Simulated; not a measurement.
**InSe(001) (R3m bulk, slab 13 Å thick) with one adsorbed I per surface cell: simulated STM**

The task: relax InSe(001) (R3m bulk, slab 13 Å thick) with one adsorbed I per surface cell and compute the vacuum tail of its states by energy, as an STM tip samples it, and see how charge moves on adsorption.

A COD entry behind a cell of this session may itself be a prediction, so a difference from it is no test against experiment.

Program: an electronic-structure code. Level of theory: DFT LDA+D3(BJ), scalar-relativistic, plane waves, PAW. These are calculated values, not measurements.

## Step 1: The system as given

It takes space group P3m1 (No. 156, trigonal). The conventional cell has a = 4.000 Å, b = 4.000 Å, c = 33.268 Å, α = 90.00°, β = 90.00°, γ = 120.00°. Around Se (site symmetry 3m) lie 3 In at 2.64 Å. Around In (site symmetry 3m) lie 3 Se at 2.64 Å and 1 In at 2.80 Å. Se (site symmetry 3m) has 1 I at 2.60 Å and 3 In at 2.64 Å as nearest neighbours. Only part of the 9 independent sites is listed.

Coordinates:

```cif
data_structure
_symmetry_space_group_name_H-M 'P 1'
_symmetry_Int_Tables_number 1
_cell_length_a 4.0000
_cell_length_b 4.0000
_cell_length_c 33.2684
_cell_angle_alpha 90.000
_cell_angle_beta 90.000
_cell_angle_gamma 120.000
_cell_volume 460.98
loop_
_atom_site_label
_atom_site_type_symbol
_atom_site_fract_x
_atom_site_fract_y
_atom_site_fract_z
_atom_site_occupancy
Se1 Se 0.00000 0.00000 0.25550 1
In1 In 0.66667 0.33333 0.29385 1
In2 In 0.66667 0.33333 0.37799 1
Se2 Se 0.00000 0.00000 0.41636 1
Se3 Se 0.66667 0.33333 0.50548 1
In3 In 0.33333 0.66667 0.54383 1
In4 In 0.33333 0.66667 0.62798 1
Se4 Se 0.66667 0.33333 0.66635 1
I1 I 0.66667 0.33333 0.74450 1
```

Slab cut from the bulk at the bulk's listed lattice constants, lower half held.

## Step 2: Relaxing the atoms

Contents of input.yaml:

```yaml
crystal:
  lattice:
    - [3.9999993, 0.0, 0.0]
    - [-1.99999965, 3.46410101, 0.0]
    - [0.0, 0.0, 33.2684469717]
  atoms:
    - { symbol: Se, position: [0.0, 0.0, 0.2554973488] }
    - { symbol: In, position: [0.66666667, 0.33333333, 0.2938453069] }
    - { symbol: In, position: [0.66666667, 0.33333333, 0.3779908425] }
    - { symbol: Se, position: [0.0, 0.0, 0.4163637976] }
    - { symbol: Se, position: [0.66666667, 0.33333333, 0.5054840721] }
    - { symbol: In, position: [0.33333333, 0.66666667, 0.5438320302] }
    - { symbol: In, position: [0.33333333, 0.66666667, 0.6279775658] }
    - { symbol: Se, position: [0.66666667, 0.33333333, 0.666350521] }
    - { symbol: I, position: [0.66666667, 0.33333333, 0.7445026512], spin: 1.0 }
basis:
  ecutwfc: 420.0
  fft_grid_basis: typed
kpoints:
  mp_grid: { grid: [9, 9, 1] }
hamiltonian:
  xc: lda
  dispersion: d3bj
  pseudopotentials: { kind: paw }
scf:
  occupations: { method: gaussian, width: 0.05 }
output:
  forces: true
  eigenvalues: true
  populations: true
efield:
  axis: 3
  dipole_correction: true
  ramp_width: 0.04
magnetization:
  spin_polarized: true
relax:
  adjacent_minimum: "off"
  f_tol: 0.04
  max_steps: 40
  constraints: [{ sites: [0, 1, 2, 3] }]
```

Started as:

```sh
> dft run input.yaml --threads 4 --pin off --max-ram 8847MiB --backend cpu --events-out ev --progress --plain --runs-dir out
```

Standard output:

```text
Warning: the engine holds no damping parameters fitted to this dispersion correction and functional, so the run takes those fitted to pbe (hamiltonian.dispersion, under Limitations)
Warning: RAYON_NUM_THREADS=4 ignored (pool sized by the plan → 4); use --threads N
Engine: dft, aarch64-unknown-linux-gnu
Pseudopotentials: kind: paw
Pseudopotential: Se, paw, valence charge 16, recommended cutoff 420 eV (normal), Se.paw
Pseudopotential: In, paw, valence charge 13, recommended cutoff 420 eV (normal), In.paw
Pseudopotential: I, paw, valence charge 17, recommended cutoff 420 eV (normal), I.paw
Functional definition: SPW92
  exchange = slater_x
  correlation = pw_c
Crystal: 9 atoms, lattice volume = 460.981 Å³
Basis set: ecut = 420 eV, 9087 PW (Γ)
Bands: 81, of which v1, the nominal top of the filled ones, is band 67 counted from 1 (66 counted from 0)
Symmetry: 6 space group operations
k-points: 12 of 81 (time reversal used)
Non-local potential: Se, projectors of the file, l = 0: 2, l = 1: 2, l = 2: 3, l = 3: 1
Non-local potential: In, projectors of the file, l = 0: 2, l = 1: 2, l = 2: 2, l = 3: 2
Non-local potential: I, projectors of the file, l = 0: 2, l = 1: 2, l = 2: 2, l = 3: 2
PAW form: soft (Blöchl's): semilocal exchange-correlation on the pseudo side does not see the compensation charge
PAW frozen core: Se, regenerated for the run's functional, and the local potential with it (the file was generated under x = pbe(κ = 0.804, μ = 0.2195149727645171), c = pbe(β = 0.06672455060314922))
PAW frozen core: In, regenerated for the run's functional, and the local potential with it (the file was generated under x = pbe(κ = 0.804, μ = 0.2195149727645171), c = pbe(β = 0.06672455060314922))
PAW frozen core: I, regenerated for the run's functional, and the local potential with it (the file was generated under x = pbe(κ = 0.804, μ = 0.2195149727645171), c = pbe(β = 0.06672455060314922))
PAW one-centre angular grid: Se, 590 points (default); XC on 64 Gauss nodes
PAW one-centre angular grid: In, 590 points (default); XC on 64 Gauss nodes
PAW one-centre angular grid: I, 590 points (default); XC on 64 Gauss nodes
Starting moments: Σ|m| = 1 μB on 1 of 9 sites
Initial wavefunctions: pseudopotential atomic-orbital guess
Functional: x = slater, c = lda
iter 1 solved again at ethr=3.02e-3 eV; its pass at ethr=3.10e-3 eV (dr2=4.02e0 eV) is discarded
SCF iter   1: F=—  HF=-50723.487427 eV  |F-HF|=—  |Δ(HF+E_count)|=         —  Δρ=1.68e-2 (↑1.60e-2 ↓1.68e-2)  dr2=4.03e0  dr2_m=6.76e-1  M=0.347 μB ∫|m|=0.358 μB  β_m=0.30  ethr=3.02e-3  p=0.000 e·Å  D=3.22e-7 V/Å  ΔV_dip=-0.00 eV  dr2_dipole=1.83e-2  V_vac-E_F(+/−)=5.47/5.47 eV  ⟨swp⟩=1.8  Hψ=10676  notcnv=0
efield: sawtooth ramp at fractional position 0.9800 (placed from the atoms, in the widest stretch of the axis that holds none; the zero of the levels goes with the place), width 0.0400; the density the first Hamiltonian is built on has a dipole p = 0.000 e·Å; the dipole correction subtracts the counter field D = 3.22e-7 V/Å, which shifts the + side's vacuum level by -0.00 eV against the − side's; the planar-averaged density in the ramp window peaks in size at 1.2e-5 e/Å³
preconditioner: auto → LDOS  [metal: Δε(μ)=0.021 eV  Ē_g=13.388 eV  σ=0.050 eV  W_gap=0.24  n_scr=100 (ndim 8)  ℏωp=15.8 eV  f_vac=0.417  D(μ)=7.99/eV (n_scr^D=18)]
spin=Collinear: LDOS preconditioning applied to the charge; magnetization (m = ρ↑ − ρ↓) channel mixes plain (no charge-response kernel on spin).
SCF iter   2: F=—  HF=-50722.732274 eV  |F-HF|=—  |Δ(HF+E_count)|=   7.55e-1  Δρ=1.11e-2 (↑1.07e-2 ↓1.11e-2)  dr2=1.56e0  dr2_m=3.38e-1  M=0.288 μB ∫|m|=0.298 μB  β_m=0.30  ethr=3.02e-3  p=0.003 e·Å  D=1.00e-3 V/Å  ΔV_dip=-0.03 eV  dr2_dipole=1.28e-2  V_vac-E_F(+/−)=5.43/5.46 eV  ⟨swp⟩=3.4  Hψ=2863  notcnv=0  defer=12  κ⁻¹=1.0e0(r=1)
SCF iter   3: F=—  HF=-50722.544074 eV  |F-HF|=—  |Δ(HF+E_count)|=   1.88e-1  Δρ=7.52e-3 (↑7.24e-3 ↓7.52e-3)  dr2=7.72e-1  dr2_m=1.70e-1  M=0.236 μB ∫|m|=0.246 μB  β_m=0.30  ethr=1.18e-3  p=-0.037 e·Å  D=-1.46e-2 V/Å  ΔV_dip=0.48 eV  dr2_dipole=9.01e-4  V_vac-E_F(+/−)=5.37/4.89 eV  ⟨swp⟩=2.0  Hψ=2367  notcnv=0  defer=219  κ⁻¹=2.3e-1(r=2)
SCF iter   4: F=—  HF=-50722.487349 eV  |F-HF|=—  |Δ(HF+E_count)|=   5.67e-2  Δρ=4.92e-3 (↑4.75e-3 ↓4.92e-3)  dr2=3.36e-1  dr2_m=8.29e-2  M=0.240 μB ∫|m|=0.247 μB  β_m=0.30  ethr=5.81e-4  p=-0.031 e·Å  D=-1.21e-2 V/Å  ΔV_dip=0.40 eV  dr2_dipole=8.53e-5  V_vac-E_F(+/−)=5.31/4.91 eV  ⟨swp⟩=2.0  Hψ=1865  notcnv=0  defer=228  κ⁻¹=5.0e-2(r=3)
SCF iter   5: F=—  HF=-50722.469633 eV  |F-HF|=—  |Δ(HF+E_count)|=   1.77e-2  Δρ=3.38e-3 (↑3.17e-3 ↓3.38e-3)  dr2=1.19e-1  dr2_m=3.96e-2  M=0.278 μB ∫|m|=0.284 μB  β_m=0.30  ethr=2.53e-4  p=-0.024 e·Å  D=-9.39e-3 V/Å  ΔV_dip=0.31 eV  dr2_dipole=1.46e-3  V_vac-E_F(+/−)=5.25/4.93 eV  ⟨swp⟩=2.0  Hψ=1958  notcnv=0  defer=228  κ⁻¹=8.8e-3(r=4)
SCF iter   6: F=—  HF=-50722.462443 eV  |F-HF|=—  |Δ(HF+E_count)|=   7.19e-3  Δρ=2.58e-3 (↑2.23e-3 ↓2.58e-3)  dr2=6.53e-2  dr2_m=2.01e-2  M=0.268 μB ∫|m|=0.274 μB  β_m=0.30  ethr=8.96e-5  p=-0.021 e·Å  D=-8.07e-3 V/Å  ΔV_dip=0.27 eV  dr2_dipole=6.77e-3  V_vac-E_F(+/−)=5.22/4.95 eV  ⟨swp⟩=2.0  Hψ=2254  notcnv=0  defer=228  κ⁻¹=1.9e-3(r=5)
SCF iter   7: F=—  HF=-50722.463270 eV  |F-HF|=—  |Δ(HF+E_count)|=   8.27e-4  Δρ=1.99e-3 (↑1.68e-3 ↓1.99e-3)  dr2=6.07e-2  dr2_m=1.01e-2  M=0.261 μB ∫|m|=0.267 μB  β_m=1.18  ethr=4.91e-5  p=-0.020 e·Å  D=-7.87e-3 V/Å  ΔV_dip=0.26 eV  dr2_dipole=7.42e-3  V_vac-E_F(+/−)=5.22/4.96 eV  ⟨swp⟩=1.0  Hψ=1850  notcnv=0  defer=228
Mixer restart at iter 7: flushing history
spin-set hold released at iteration 7 (site moments contracting): the magnetisation degrees of freedom join the quasi-Newton model from the next iteration; the mixer history was flushed
SCF iter   8: F=—  HF=-50722.460006 eV  |F-HF|=—  |Δ(HF+E_count)|=   3.26e-3  Δρ=7.85e-4 (↑7.85e-4 ↓7.68e-4)  dr2=5.33e-2  dr2_m=2.66e-4  M=0.233 μB ∫|m|=0.238 μB  β_m=0.32  ethr=4.57e-5  p=-0.019 e·Å  D=-7.63e-3 V/Å  ΔV_dip=0.25 eV  dr2_dipole=7.71e-3  V_vac-E_F(+/−)=5.22/4.97 eV  ⟨swp⟩=1.5  Hψ=1727  notcnv=0  defer=228
density mixer auto → msr1: a metal under ldos (density of states about μ 0.35 of a free-electron gas's, 100 screened modes)
SCF iter   9: F=—  HF=-50722.460008 eV  |F-HF|=—  |Δ(HF+E_count)|=   1.96e-6  Δρ=6.94e-4 (↑6.94e-4 ↓6.18e-4)  dr2=4.41e-2  dr2_m=5.76e-4  M=0.226 μB ∫|m|=0.231 μB  β_m=0.66  ethr=4.01e-5  p=-0.019 e·Å  D=-7.53e-3 V/Å  ΔV_dip=0.25 eV  dr2_dipole=6.89e-3  V_vac-E_F(+/−)=5.22/4.97 eV  ⟨swp⟩=1.0  Hψ=1739  notcnv=0  defer=228
SCF iter  10: F=—  HF=-50722.459487 eV  |F-HF|=—  |Δ(HF+E_count)|=   5.21e-4  Δρ=2.92e-4 (↑2.80e-4 ↓2.92e-4)  dr2=1.79e-2  dr2_m=2.20e-5  M=0.218 μB ∫|m|=0.223 μB  β_m=0.77  ethr=3.31e-5  p=-0.019 e·Å  D=-7.42e-3 V/Å  ΔV_dip=0.25 eV  dr2_dipole=3.51e-3  V_vac-E_F(+/−)=5.24/5.00 eV  ⟨swp⟩=1.8  Hψ=1802  notcnv=0  defer=228
SCF iter  11: F=—  HF=-50722.458795 eV  |F-HF|=—  |Δ(HF+E_count)|=   6.92e-4  Δρ=2.47e-4 (↑2.47e-4 ↓2.43e-4)  dr2=3.91e-3  dr2_m=4.81e-6  M=0.217 μB ∫|m|=0.221 μB  β_m=0.64  ethr=1.35e-5  p=-0.024 e·Å  D=-9.39e-3 V/Å  ΔV_dip=0.31 eV  dr2_dipole=1.40e-4  V_vac-E_F(+/−)=5.28/4.97 eV  ⟨swp⟩=2.0  Hψ=1995  notcnv=0  defer=228
SCF iter  12: F=—  HF=-50722.458248 eV  |F-HF|=—  |Δ(HF+E_count)|=   5.47e-4  Δρ=1.18e-4 (↑1.15e-4 ↓1.18e-4)  dr2=1.18e-3  dr2_m=5.59e-6  M=0.220 μB ∫|m|=0.225 μB  β_m=0.51  ethr=2.94e-6  p=-0.021 e·Å  D=-8.19e-3 V/Å  ΔV_dip=0.27 eV  dr2_dipole=2.38e-4  V_vac-E_F(+/−)=5.30/5.02 eV  ⟨swp⟩=2.0  Hψ=2656  notcnv=0  defer=228
SCF iter  13: F=—  HF=-50722.458077 eV  |F-HF|=—  |Δ(HF+E_count)|=   1.71e-4  Δρ=6.99e-5 (↑6.34e-5 ↓6.99e-5)  dr2=2.28e-4  dr2_m=4.50e-6  M=0.223 μB ∫|m|=0.228 μB  β_m=0.53  ethr=8.87e-7  p=-0.023 e·Å  D=-9.09e-3 V/Å  ΔV_dip=0.30 eV  dr2_dipole=3.20e-5  V_vac-E_F(+/−)=5.30/5.00 eV  ⟨swp⟩=2.0  Hψ=2081  notcnv=0  defer=228
SCF iter  14: F=—  HF=-50722.458068 eV  |F-HF|=—  |Δ(HF+E_count)|=   8.91e-6  Δρ=5.04e-5 (↑4.32e-5 ↓5.04e-5)  dr2=8.57e-5  dr2_m=3.09e-6  M=0.227 μB ∫|m|=0.232 μB  β_m=0.76  ethr=1.71e-7  p=-0.023 e·Å  D=-9.17e-3 V/Å  ΔV_dip=0.31 eV  dr2_dipole=1.70e-5  V_vac-E_F(+/−)=5.31/5.00 eV  ⟨swp⟩=2.0  Hψ=1958  notcnv=0  defer=228
SCF iter  15: F=—  HF=-50722.458070 eV  |F-HF|=—  |Δ(HF+E_count)|=   1.79e-6  Δρ=2.15e-5 (↑1.91e-5 ↓2.15e-5)  dr2=1.52e-5  dr2_m=7.05e-7  M=0.236 μB ∫|m|=0.241 μB  β_m=0.67  ethr=3.01e-8  p=-0.024 e·Å  D=-9.56e-3 V/Å  ΔV_dip=0.32 eV  dr2_dipole=1.49e-6  V_vac-E_F(+/−)=5.32/5.00 eV  ⟨swp⟩=13.8  Hψ=9568  notcnv=0
SCF iter  16: F=—  HF=-50722.458068 eV  |F-HF|=—  |Δ(HF+E_count)|=   2.18e-6  Δρ=8.99e-6 (↑8.82e-6 ↓8.99e-6)  dr2=1.70e-6  dr2_m=2.16e-7  M=0.239 μB ∫|m|=0.244 μB  β_m=0.71  ethr=1.14e-8  p=-0.025 e·Å  D=-9.66e-3 V/Å  ΔV_dip=0.32 eV  dr2_dipole=5.30e-7  V_vac-E_F(+/−)=5.32/5.00 eV  ⟨swp⟩=5.6  Hψ=6008  notcnv=0
iter 17 did not close the SCF: its close was put off for the exchange–correlation potential of the local minority spin (scf_convergence_deferred on its scf_iter line)
SCF iter  17: F=-50722.458068 eV  HF=-50722.458068 eV  |F-HF|=2.75e-7  |Δ(HF+E_count)|=   4.30e-7  Δρ=3.97e-6 (↑3.97e-6 ↓3.41e-6)  dr2=3.84e-7  dr2_m=2.54e-8  M=0.240 μB ∫|m|=0.245 μB  β_m=0.67  ethr=1.28e-9  p=-0.025 e·Å  D=-9.75e-3 V/Å  ΔV_dip=0.32 eV  dr2_dipole=4.84e-9  V_vac-E_F(+/−)=5.32/5.00 eV  ⟨swp⟩=5.0  Hψ=5133  notcnv=0
iter 18 did not close the SCF: its close was put off for an unfilled level that stood over its bar (scf_convergence_deferred on its scf_iter line)
SCF iter  18: F=-50722.458068 eV  HF=-50722.458068 eV  |F-HF|=1.70e-7  |Δ(HF+E_count)|=   2.80e-8  Δρ=2.10e-6 (↑2.10e-6 ↓1.63e-6)  dr2=1.58e-7  dr2_m=7.70e-9  M=0.241 μB ∫|m|=0.246 μB  β_m=0.70  ethr=2.89e-10  p=-0.025 e·Å  D=-9.75e-3 V/Å  ΔV_dip=0.32 eV  dr2_dipole=4.87e-8  V_vac-E_F(+/−)=5.32/5.00 eV  ⟨swp⟩=2.2  Hψ=5127  notcnv=0
iter 19 did not close the SCF: its close was put off for an unfilled level that stood over its bar (scf_convergence_deferred on its scf_iter line)
SCF iter  19: F=-50722.458068 eV  HF=-50722.458068 eV  |F-HF|=3.04e-8  |Δ(HF+E_count)|=   3.81e-9  Δρ=1.21e-6 (↑1.21e-6 ↓9.90e-7)  dr2=3.48e-8  dr2_m=2.24e-9  M=0.241 μB ∫|m|=0.246 μB  β_m=0.83  ethr=1.18e-10  p=-0.025 e·Å  D=-9.76e-3 V/Å  ΔV_dip=0.32 eV  dr2_dipole=8.00e-9  V_vac-E_F(+/−)=5.32/5.00 eV  ⟨swp⟩=1.4  Hψ=4267  notcnv=0
iter 20 did not close the SCF: its close was put off for an unfilled level that stood over its bar (scf_convergence_deferred on its scf_iter line)
SCF iter  20: F=-50722.458068 eV  HF=-50722.458068 eV  |F-HF|=2.31e-8  |Δ(HF+E_count)|=   4.87e-9  Δρ=6.37e-7 (↑6.37e-7 ↓6.02e-7)  dr2=2.18e-8  dr2_m=3.38e-10  M=0.241 μB ∫|m|=0.246 μB  β_m=0.74  ethr=2.61e-11  p=-0.025 e·Å  D=-9.77e-3 V/Å  ΔV_dip=0.33 eV  dr2_dipole=3.62e-9  V_vac-E_F(+/−)=5.32/5.00 eV  ⟨swp⟩=1.7  Hψ=5183  notcnv=0
SCF iter  21: F=-50722.458068 eV  HF=-50722.458068 eV  |F-HF|=8.83e-9  |Δ(HF+E_count)|=  9.17e-10  Δρ=3.02e-7 (↑2.90e-7 ↓3.02e-7)  dr2=8.79e-9  dr2_m=3.51e-11  M=0.241 μB ∫|m|=0.246 μB  ethr=1.64e-11  p=-0.025 e·Å  D=-9.78e-3 V/Å  ΔV_dip=0.33 eV  dr2_dipole=7.17e-10  V_vac-E_F(+/−)=5.32/5.00 eV  ⟨swp⟩=1.1  Hψ=4709  notcnv=0
SCF 1 converged in 21 iterations: F = -50722.458068 eV  dr2 = 8.79e-9
relax step   1: F+E_penalty+E_count = -50722.45806813 eV  Δ(F+E_penalty+E_count) = +0.000e0 eV  max|allowed force component| = 8.463e-1 eV/Å  Δτ_max = 0.0000 Å  (21 SCF iters, dr2 threshold 4.00e-5 eV, accepted)
[... from here on, the SCF cycles and remarks between the steps are left out ...]
relax step   2: F+E_penalty+E_count = -50722.54097639 eV  Δ(F+E_penalty+E_count) = -8.291e-2 eV  max|allowed force component| = 9.133e-1 eV/Å  Δτ_max = 0.1939 Å  (13 SCF iters, dr2 threshold 4.48e-5 eV, accepted)
relax step   3: F+E_penalty+E_count = -50722.66053011 eV  Δ(F+E_penalty+E_count) = -1.196e-1 eV  max|allowed force component| = 5.998e-1 eV/Å  Δτ_max = 0.1923 Å  (8 SCF iters, dr2 threshold 5.21e-5 eV, accepted)
relax step   4: F+E_penalty+E_count = -50722.74059552 eV  Δ(F+E_penalty+E_count) = -8.007e-2 eV  max|allowed force component| = 2.661e-1 eV/Å  Δτ_max = 0.1914 Å  (12 SCF iters, dr2 threshold 1.00e-4 eV, accepted)
relax step   5: F+E_penalty+E_count = -50722.79414067 eV  Δ(F+E_penalty+E_count) = -5.355e-2 eV  max|allowed force component| = 2.306e-1 eV/Å  Δτ_max = 0.1918 Å  (12 SCF iters, dr2 threshold 1.39e-5 eV, accepted)
relax step   6: F+E_penalty+E_count = -50722.80093209 eV  Δ(F+E_penalty+E_count) = -6.791e-3 eV  max|allowed force component| = 5.303e-2 eV/Å  Δτ_max = 0.2000 Å  (10 SCF iters, dr2 threshold 1.05e-5 eV, accepted)
relax step   7: F+E_penalty+E_count = -50722.80269436 eV  Δ(F+E_penalty+E_count) = -1.762e-3 eV  max|allowed force component| = 7.476e-3 eV/Å  Δτ_max = 0.0506 Å  (10 SCF iters, accepted)
SCF converged after 10 iterations
Stability not checked: this state was not tested for a lower state beside it, because the mixer in use, unlike msr1, does not test its closes by its own steps (another_mixer; see scf.mixing.algorithm and scf.lower_state_search)
Magnetization: -0.0005 μB (66.4998 up, 66.5002 down)
Absolute magnetization: 0.0005 μB (∫|ρ↑−ρ↓|, with the PAW one-centre terms)
Spin contamination: 0.0000 ħ² per cell (⟨S²⟩ above its minimum at these occupations)
Per-site moments (μB) at R_I (Å): [(-1.1259687109936096e-6, 1.0883231059510932), (-3.152496173877637e-7, 1.0883231059510932), (-4.2360254610039615e-7, 1.088489024013037), (-2.9877000270829e-6, 1.088489024013037), (-9.466896325440494e-6, 1.0804022009731815), (-2.1052626135632847e-6, 1.0804022009731815), (-1.1526650795869117e-6, 1.0772617473506734), (-1.1790151915727677e-5, 1.0772617473506734), (-0.000376411252208009, 1.4299443538678913)]
Free energy (F): -50722.802694 eV
Harris-Foulkes:  -50722.802694 eV  (|F-HF|=6.62e-10)
Internal energy: -50722.796090 eV  (E = F + TS)
E sigma→0 (E₀):  -50722.799392 eV
Entropy (-TS):   -0.006604 eV (-0.734 meV/atom)
Fermi energy:    1.430171 eV
Dipole field:    D = -0.048254 V/Å  (p = -0.122929 e·Å, saw-weighted, corrected)
Work function:   Φ+ = 6.9247 eV   Φ− = 5.3193 eV
Levels:          The Fermi level and band energies are counted from a zero that moves with the ramp; work functions are not
--- Per-component energies (eV) ---
  E_band       = -2954.427653
  E_kinetic    = 1640.215844
  E_local      = -144130.824646  (includes V_loc(G=0)·N_el)
  E_nonlocal   = -962.563170
  E_hartree    = 71101.044773
  E_xc         = -1393.858083
  E_vxc        = -924.421414  (∫ρ·V_xc dr)
  E_paw        = -28028.352612  (= ΣΔE_a)
  E_vpaw       = -777.124455  (= ΣTr[D̂ρ^β])
  E_aug_tail   = -0.002286  (compensation charges beyond the density's cutoff)
  E_efield     = 0.002966  (sawtooth field / dipole correction)
  E_vefield    = -1.793618  (∫n·V_field dr)
  E_ewald      = 51043.265782
  E_disp       = -2.513467  (pairwise vdW)
  E_core_change = 10.788810  (= ΣΔE_core)
  E_smearing   = -0.006604  (= −TS)
  E_closure    = 0.000000  (closes the sum)
  Σ components = -50722.802694   (vs F -50722.802694, Δ=0.00e0)
--- Forces (eV/Å), atoms counted from 1 ---
  atom   1  Se     0.00000000     0.00000000     0.27892711
  atom   2  In     0.00000000    -0.00000000     0.15703888
  atom   3  In    -0.00000000    -0.00000000    -0.15180425
  atom   4  Se    -0.00000000     0.00000000    -0.28832180
  atom   5  Se    -0.00000000     0.00000000    -0.00426208
  atom   6  In     0.00000000    -0.00000000     0.00747635
  atom   7  In     0.00000000    -0.00000000    -0.00236820
  atom   8  Se     0.00000000     0.00000000    -0.00189646
  atom   9  I      0.00000000     0.00000000     0.00521533
  max |Σ_I F_I| component: 4.87e-6 eV/Å
--- Band table (eV; the first three rows and the last of 24) ---
  k-point 0 ↑: bands = ["-46.3704", "-46.3704", "-46.3508", "-46.3508", "-46.3433", "-46.2989", "-46.2989", "-46.2677", "-46.2677", "-46.2581", "-46.2581", "-46.2560", "-46.2355", "-46.2355", "-46.2270", "-46.1060", "-46.1060", "-46.0909", "-46.0909", "-46.0848", "-42.5355", "-42.5355", "-42.3906", "-42.3906", "-42.3426", "-13.3923", "-13.2914", "-13.2036", "-13.2036", "-13.1206", "-13.1206", "-13.1043", "-13.1043", "-13.0513", "-13.0513", "-12.9541", "-12.9541", "-12.9450", "-12.9305", "-12.9305", "-12.8825", "-12.8825", "-12.7713", "-12.7031", "-12.7031", "-12.4244", "-12.0342", "-11.8943", "-11.7087", "-10.1257", "-5.0132", "-4.6644", "-2.8254", "-2.1501", "-0.2157", "-0.1768", "-0.1768", "0.1388", "0.1388", "0.2561", "0.2561", "0.3322", "0.3322", "0.4194", "1.2859", "2.0246", "2.0246", "2.1647", "2.8571", "3.4460", "3.5796", "5.5660", "5.5660", "5.7196", "5.7196", "6.2900", "6.6324", "6.7869", "6.7869", "7.0408", "7.0408"]
[... 3 lines left out ...]
--- Relaxed structure (7 steps of the walk, 7 accepted, 0 SCFs on fresh bases) ---
  F+E_penalty+E_count = -50722.80269436 eV   max|allowed force component| = 7.476e-3 eV/Å
  atoms:
    - { symbol: Se, position: [-1.2335811476632919e-17, 3.289549706422596e-17, 0.2554973488] }
    - { symbol: In, position: [0.6666666666666667, 0.33333333333333337, 0.2938453069] }
    - { symbol: In, position: [0.6666666666666667, 0.33333333333333337, 0.3779908425] }
    - { symbol: Se, position: [-1.2335811476632919e-17, 3.289549706422596e-17, 0.4163637976] }
    - { symbol: Se, position: [0.6666666666666667, 0.33333333333333337, 0.49287165723622917] }
    - { symbol: In, position: [0.3333333333333333, 0.6666666666666666, 0.5300112703706458] }
    - { symbol: In, position: [0.3333333333333333, 0.6666666666666666, 0.6117039149823806] }
    - { symbol: Se, position: [0.6666666666666667, 0.33333333333333337, 0.6483559366503839] }
    - { symbol: I, position: [0.6666666666666667, 0.33333333333333337, 0.7525547220611153] }
--- Löwdin populations: 9 sites ---
  site symbol       q [e]    m [muB]
     0     Se     16.1621    -0.0000
     1     In     12.7700    -0.0000
     2     In     12.8166    -0.0000
     3     Se     16.1395    -0.0000
     4     Se     16.1392    -0.0000
     5     In     12.8107    -0.0000
     6     In     12.7952    -0.0000
     7     Se     16.0876    -0.0000
     8      I     17.0455    -0.0004
  spilling = 0.001757 (of n_electrons = 133.000000)
```

Run time: 3.8 min. Hardware: 4 threads of Arm Neoverse V2, shared host; peak memory 1.6 GiB.

Step by step:

```csv
step,energy from step 1 (eV/cell),largest force component (eV/Å)
1,0.0000,0.8463
2,-0.0829,0.9133
3,-0.2025,0.5998
4,-0.2825,0.2661
5,-0.3361,0.2306
6,-0.3429,0.0530
7,-0.3446,0.0075
```

Step 1 is the start.

A dipole layer in the vacuum cancels the field that periodic copies would set up if the slab's two faces differ.

Atoms 1, 2, 3, 4 (counted from 1; the input counts from 0) are held at their places.

This gives work function 6.92 eV (top face), 5.32 eV (bottom face); dipole along +c -0.123 e·Å per cell.

[end of part 1 of 2]
